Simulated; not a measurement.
# HgTe: stress in a strained cell

Aim: deform HgTe (equal xx and yy strain of -1 %) and compute stress, forces and field gradients with LAPW, PAW and all-electron datasets made for the crystal.

Computed with an electronic-structure code (DFT LDA, scalar-relativistic, unless a step's input says otherwise).

## Step 1: The starting structure

The structure is cubic, space group Fm-3m (No. 225). Conventional cell: a = 5.843 Å, b = 5.843 Å, c = 5.843 Å, α = 90.00°, β = 90.00°, γ = 90.00°. Hg (site symmetry m-3m) is surrounded by 6 Te at 2.92 Å. Te (site symmetry m-3m) has 6 Hg at 2.92 Å as nearest neighbours.

As a file:

```cif
data_structure
_symmetry_space_group_name_H-M 'P 1'
_symmetry_Int_Tables_number 1
_cell_length_a 4.1316
_cell_length_b 4.1316
_cell_length_c 4.1316
_cell_angle_alpha 60.000
_cell_angle_beta 60.000
_cell_angle_gamma 60.000
_cell_volume 49.87
loop_
_atom_site_label
_atom_site_type_symbol
_atom_site_fract_x
_atom_site_fract_y
_atom_site_fract_z
_atom_site_occupancy
Hg1 Hg 0.00000 0.00000 0.00000 1
Te1 Te 0.50000 0.50000 0.50000 1
```

Atoms are numbered in the order of the input: Hg1, Te2.

## Step 2: After the deformation

Space group Fm-3m before, I4/mmm after.

## Step 3: LAPW, all electrons

Input file input.yaml:

```yaml
crystal:
  lattice:
    - [0.0, 2.892285, 2.9215]
    - [2.892285, 0.0, 2.9215]
    - [2.892285, 2.892285, 0.0]
  atoms:
    - { symbol: Hg, position: [0.0, 0.0, 0.0] }
    - { symbol: Te, position: [0.5, 0.5, 0.5] }
kpoints:
  mp_grid: { grid: [10, 10, 10] }
  band_path:
    path:
      - [0.0, 0.0, 0.0]
      - [0.0, 0.5, 0.5]
      - [0.25, 0.75, 0.5]
      - [0.0, 0.5, 0.0]
      - [0.0, 0.0, 0.0]
      - [0.5, 0.5, 0.0]
      - [0.3725125, 0.6274875, 0.0]
      - [-0.3725125, 0.3725125, 0.0]
      - [0.0, 0.0, 0.0]
    npoints: 5
scf:
  occupations: { method: fermi_dirac, width: 0.08 }
hamiltonian:
  xc: lda
  pseudopotentials: { kind: all_electron, lapw: { basis_error: 0.001 } }
output:
  forces: true
  stress: true
  eigenvalues: true
```

The run is started by

```console
$ dft run input.yaml --threads 1 --pin off --max-ram 3072MiB --backend cpu --events-out ev --progress --plain --runs-dir out
```

What it wrote (excerpt; [...] marks lines left out):

```text
LAPW: plane waves up to 7.912 Å⁻¹, error target 1.0e-3 eV per atom; small_component_spin mean_spin; Te in spheres of 1.424 Å, 24 of its electrons in bands, Dirac shells []; Hg in spheres of 1.469 Å, 34 of its electrons in bands, Dirac shells []
[...]
Pseudopotentials: kind: all_electron
Pseudopotential: Hg, LAPW, valence charge 34, Koelling and Harmon's equation, gaussian nucleus
Pseudopotential: Te, LAPW, valence charge 24, Koelling and Harmon's equation, gaussian nucleus
Functional definition: SPW92
[...]
Crystal: 2 atoms, lattice volume = 48.879 Å³
Basis set: ecut = 238.4966332149859 eV, 411 PW (Γ), exchange–correlation at level 2
Bands: 35, of which v1, the nominal top of the filled ones, is band 29 counted from 1 (28 counted from 0)
Symmetry: 16 space group operations
Space group: I4/mmm (ITA 139), of the structure as read, at distance tolerance 3.7e-5 Å
k-points: 102 of 1000
[...]
SCF iter   1: F=—  HF=-718271.127568 eV  |F-HF|=—  |Δ(HF+E_count)|=         —  Δρ=1.83e-2  dr2=2.79e-1  ethr=4.80e-4  ⟨swp⟩=2.7  Hψ=22207  notcnv=0
[...]
SCF iter  10: F=-718270.894464 eV  HF=-718270.894464 eV  |F-HF|=8.61e-9  |Δ(HF+E_count)|=   1.66e-8  Δρ=3.84e-6  dr2=1.17e-8  ethr=2.58e-10  ⟨swp⟩=2.0  Hψ=10337  notcnv=0
[...]
NSCF: frozen V_eff on 41 k-points
SCF converged after 10 iterations
Free energy (F): -718270.894464 eV
[...]
E sigma→0 (E₀):  -718270.888400 eV
Entropy (-TS):   -0.012128 eV (-6.064 meV/atom)
Fermi energy:    16.551524 eV
[...]
--- Forces (eV/Å), atoms counted from 1 ---
  atom   1  Hg    -0.00000000     0.00000000     0.00000000
  atom   2  Te     0.00000000     0.00000000     0.00000000
[...]
--- Stress (GPa, compression-positive) ---
        6.167739       0.000000      -0.000000
        0.000000       6.167739      -0.000000
       -0.000000      -0.000000       4.751077
  P = ⅓ Tr σ = 5.6955 GPa (56.955 kbar)
--- Band table (eV; the first three rows and the last of 102) ---
[...]
```

It took 50 s on 1 thread of Arm Neoverse V1, shared host; peak memory 0.54 GiB.

This run gives: pressure 5.70 GPa; no gap.

## Step 4: Frozen-core PAW

Input file input.yaml:

```yaml
crystal:
  lattice:
    - [0.0, 2.892285, 2.9215]
    - [2.892285, 0.0, 2.9215]
    - [2.892285, 2.892285, 0.0]
  atoms:
    - { symbol: Hg, position: [0.0, 0.0, 0.0] }
    - { symbol: Te, position: [0.5, 0.5, 0.5] }
kpoints:
  mp_grid: { grid: [10, 10, 10] }
scf:
  occupations: { method: fermi_dirac, width: 0.08 }
hamiltonian:
  xc: lda
  pseudopotentials: { kind: paw }
output:
  forces: true
  stress: true
  eigenvalues: true
  efg: { contact_densities: true }
```

The run is started by

```console
$ dft run input.yaml --threads 1 --pin off --max-ram 3072MiB --backend cpu --events-out ev --progress --plain --runs-dir out
```

What it wrote (excerpt; [...] marks lines left out):

```text
Te, Hg: output.efg is read without spin–orbit coupling, which moves field gradients at and beside such atoms by some per cent and up to a factor of two; PAW files take it under magnetization.noncollinear and magnetization.spin_orbit
[...]
Pseudopotentials: kind: paw
Pseudopotential: Hg, paw, valence charge 20, recommended cutoff 420 eV (normal)
Pseudopotential: Te, paw, valence charge 16, recommended cutoff 420 eV (normal)
Functional definition: SPW92
[...]
Crystal: 2 atoms, lattice volume = 48.879 Å³
Basis set: ecut = 420 eV, 941 PW (Γ)
Bands: 22, of which v1, the nominal top of the filled ones, is band 18 counted from 1 (17 counted from 0)
Symmetry: 16 space group operations
Space group: I4/mmm (ITA 139), of the structure as read, at distance tolerance 3.7e-5 Å
k-points: 102 of 1000
[...]
Free energy (F): -20349.733324 eV
[...]
E sigma→0 (E₀):  -20349.727257 eV
Entropy (-TS):   -0.012134 eV (-6.067 meV/atom)
Fermi energy:    13.639772 eV
[...]
--- Forces (eV/Å), atoms counted from 1 ---
  atom   1  Hg    -0.00000000     0.00000000     0.00000000
  atom   2  Te     0.00000000     0.00000000    -0.00000000
[...]
--- Stress (GPa, compression-positive) ---
        6.149391       0.000000       0.000000
        0.000000       6.149391       0.000000
        0.000000       0.000000       4.731395
  P = ⅓ Tr σ = 5.6767 GPa (56.767 kbar)
--- PAW observables at the nuclei: V_zz in 10²¹ V/m², potentials from the cell's mean, atoms counted from 1 ---
  atom   1  Hg V_zz =    +1.422898   η = 0.0000   by run symmetry: allowed
            electrostatic potential = -16794.432300 V   contact ρ = 14075498.578829 e/Å³
  atom   2  Te V_zz =    -1.429838   η = 0.0000   by run symmetry: allowed
            electrostatic potential = -8653.336318 V   contact ρ = 1462983.149546 e/Å³
--- Band table (eV; the first three rows and the last of 102) ---
[... band rows left out ...]
[...]
```

It took 7.7 s on 1 thread of Arm Neoverse V1, shared host; peak memory 0.43 GiB.

Result: pressure 5.68 GPa; no gap; Vzz Hg1 1.42 (η = 0.00), Te2 -1.43 (η = 0.00) (10²¹ V/m²).

## Step 5: All-electron PAW on datasets made for the crystal

input.yaml, as its differences from that of step 4:

```diff
@@ -14,3 +14,3 @@
   xc: lda
-  pseudopotentials: { kind: paw }
+  pseudopotentials: { kind: all_electron, datasets: crystal }
 output:
```

The run is started by

```console
$ dft run input.yaml --threads 1 --pin off --max-ram 3072MiB --backend cpu --events-out ev --progress --plain --runs-dir out
```

What it wrote (excerpt; [...] marks lines left out):

```text
[...]
Te, Hg: output.efg is read without spin–orbit coupling, which moves field gradients at and beside such atoms by some per cent and up to a factor of two; PAW files take it under magnetization.noncollinear and magnetization.spin_orbit
[...]
Pseudopotentials: kind: all_electron
Pseudopotential: Hg, paw, valence charge 20, recommended cutoff 260 eV (normal), Koelling and Harmon's equation, gaussian nucleus
Pseudopotential: Te, paw, valence charge 16, recommended cutoff 260 eV (normal), Koelling and Harmon's equation, gaussian nucleus
Functional definition: SPW92
[...]
Crystal: 2 atoms, lattice volume = 48.879 Å³
Basis set: ecut = 260 eV, 459 PW (Γ)
Bands: 13, of which v1, the nominal top of the filled ones, is band 9 counted from 1 (8 counted from 0)
Symmetry: 16 space group operations
Space group: I4/mmm (ITA 139), of the structure as read, at distance tolerance 3.7e-5 Å
[...]
  atom   1  Hg    -0.00000000     0.00000000    -0.00000000
  atom   2  Te     0.00000000     0.00000000    -0.00000000
[...]
--- Stress (GPa, compression-positive) ---
        6.166831       0.000000       0.000000
        0.000000       6.166831       0.000000
        0.000000       0.000000       4.750078
  P = ⅓ Tr σ = 5.6946 GPa (56.946 kbar)
  It holds what live shells' own plane waves past their cutoff add
--- PAW observables at the nuclei: V_zz in 10²¹ V/m², potentials from the cell's mean, atoms counted from 1 ---
  atom   1  Hg V_zz =    +1.405484   η = 0.0000   by run symmetry: allowed
            electrostatic potential = -16787.638664 V   contact ρ = 14066261.826070 e/Å³
  atom   2  Te V_zz =    -1.410313   η = 0.0000   by run symmetry: allowed
            electrostatic potential = -8649.126345 V   contact ρ = 1462788.082449 e/Å³
--- Band table (eV; the first three rows and the last of 102) ---
  k-point 0: bands = ["3.2878", "9.2324", "9.2499", "9.2841", "9.3132", "9.3132", "15.5602", "15.5602", "15.6359", "16.1301", "24.1867"]
[...]
```

Run time: 14 s. Hardware: 1 thread of Arm Neoverse V1, shared host; peak memory 0.55 GiB.

This run gives: pressure 5.69 GPa; no gap; Vzz Hg1 1.41 (η = 0.00), Te2 -1.41 (η = 0.00) (10²¹ V/m²).

## Step 6: Side by side

Stress (GPa, compression positive):

```
          method    xx    yy    zz    yz    xz    xy
            LAPW  6.17  6.17  4.75  0.00  0.00  0.00
             PAW  6.15  6.15  4.73  0.00  0.00  0.00
crystal datasets  6.17  6.17  4.75  0.00  0.00  0.00
```

```
          method  pressure (GPa)  Vzz Hg1 (10²¹ V/m²)  Vzz Te2 (10²¹ V/m²)  SCF cycles, all passes
            LAPW            5.70                    –                    –                      10
             PAW            5.68                 1.42                -1.43                       6
crystal datasets            5.69                 1.41                -1.41                       9
```

## Step 7: Results

```
                                 quantity                                           value
                                 pressure  LAPW 5.70, PAW 5.68, crystal datasets 5.69 GPa
largest shear or deviatoric stress (LAPW)                                        0.94 GPa
```

**Reading.** The largest part of the stress beyond the pressure is 0.94 GPa in size, in the zz component; the atoms are carried along and not relaxed. No run of the undeformed cell stands beside it, so the pressure holds what the given cell had before the change. PAW: stress within 0.02 GPa of LAPW. Crystal datasets: stress within 0.01 GPa of LAPW. Spin-orbit coupling is left out, though the cell holds Hg; in elements this heavy it can shift bands and gaps by tenths of an eV.
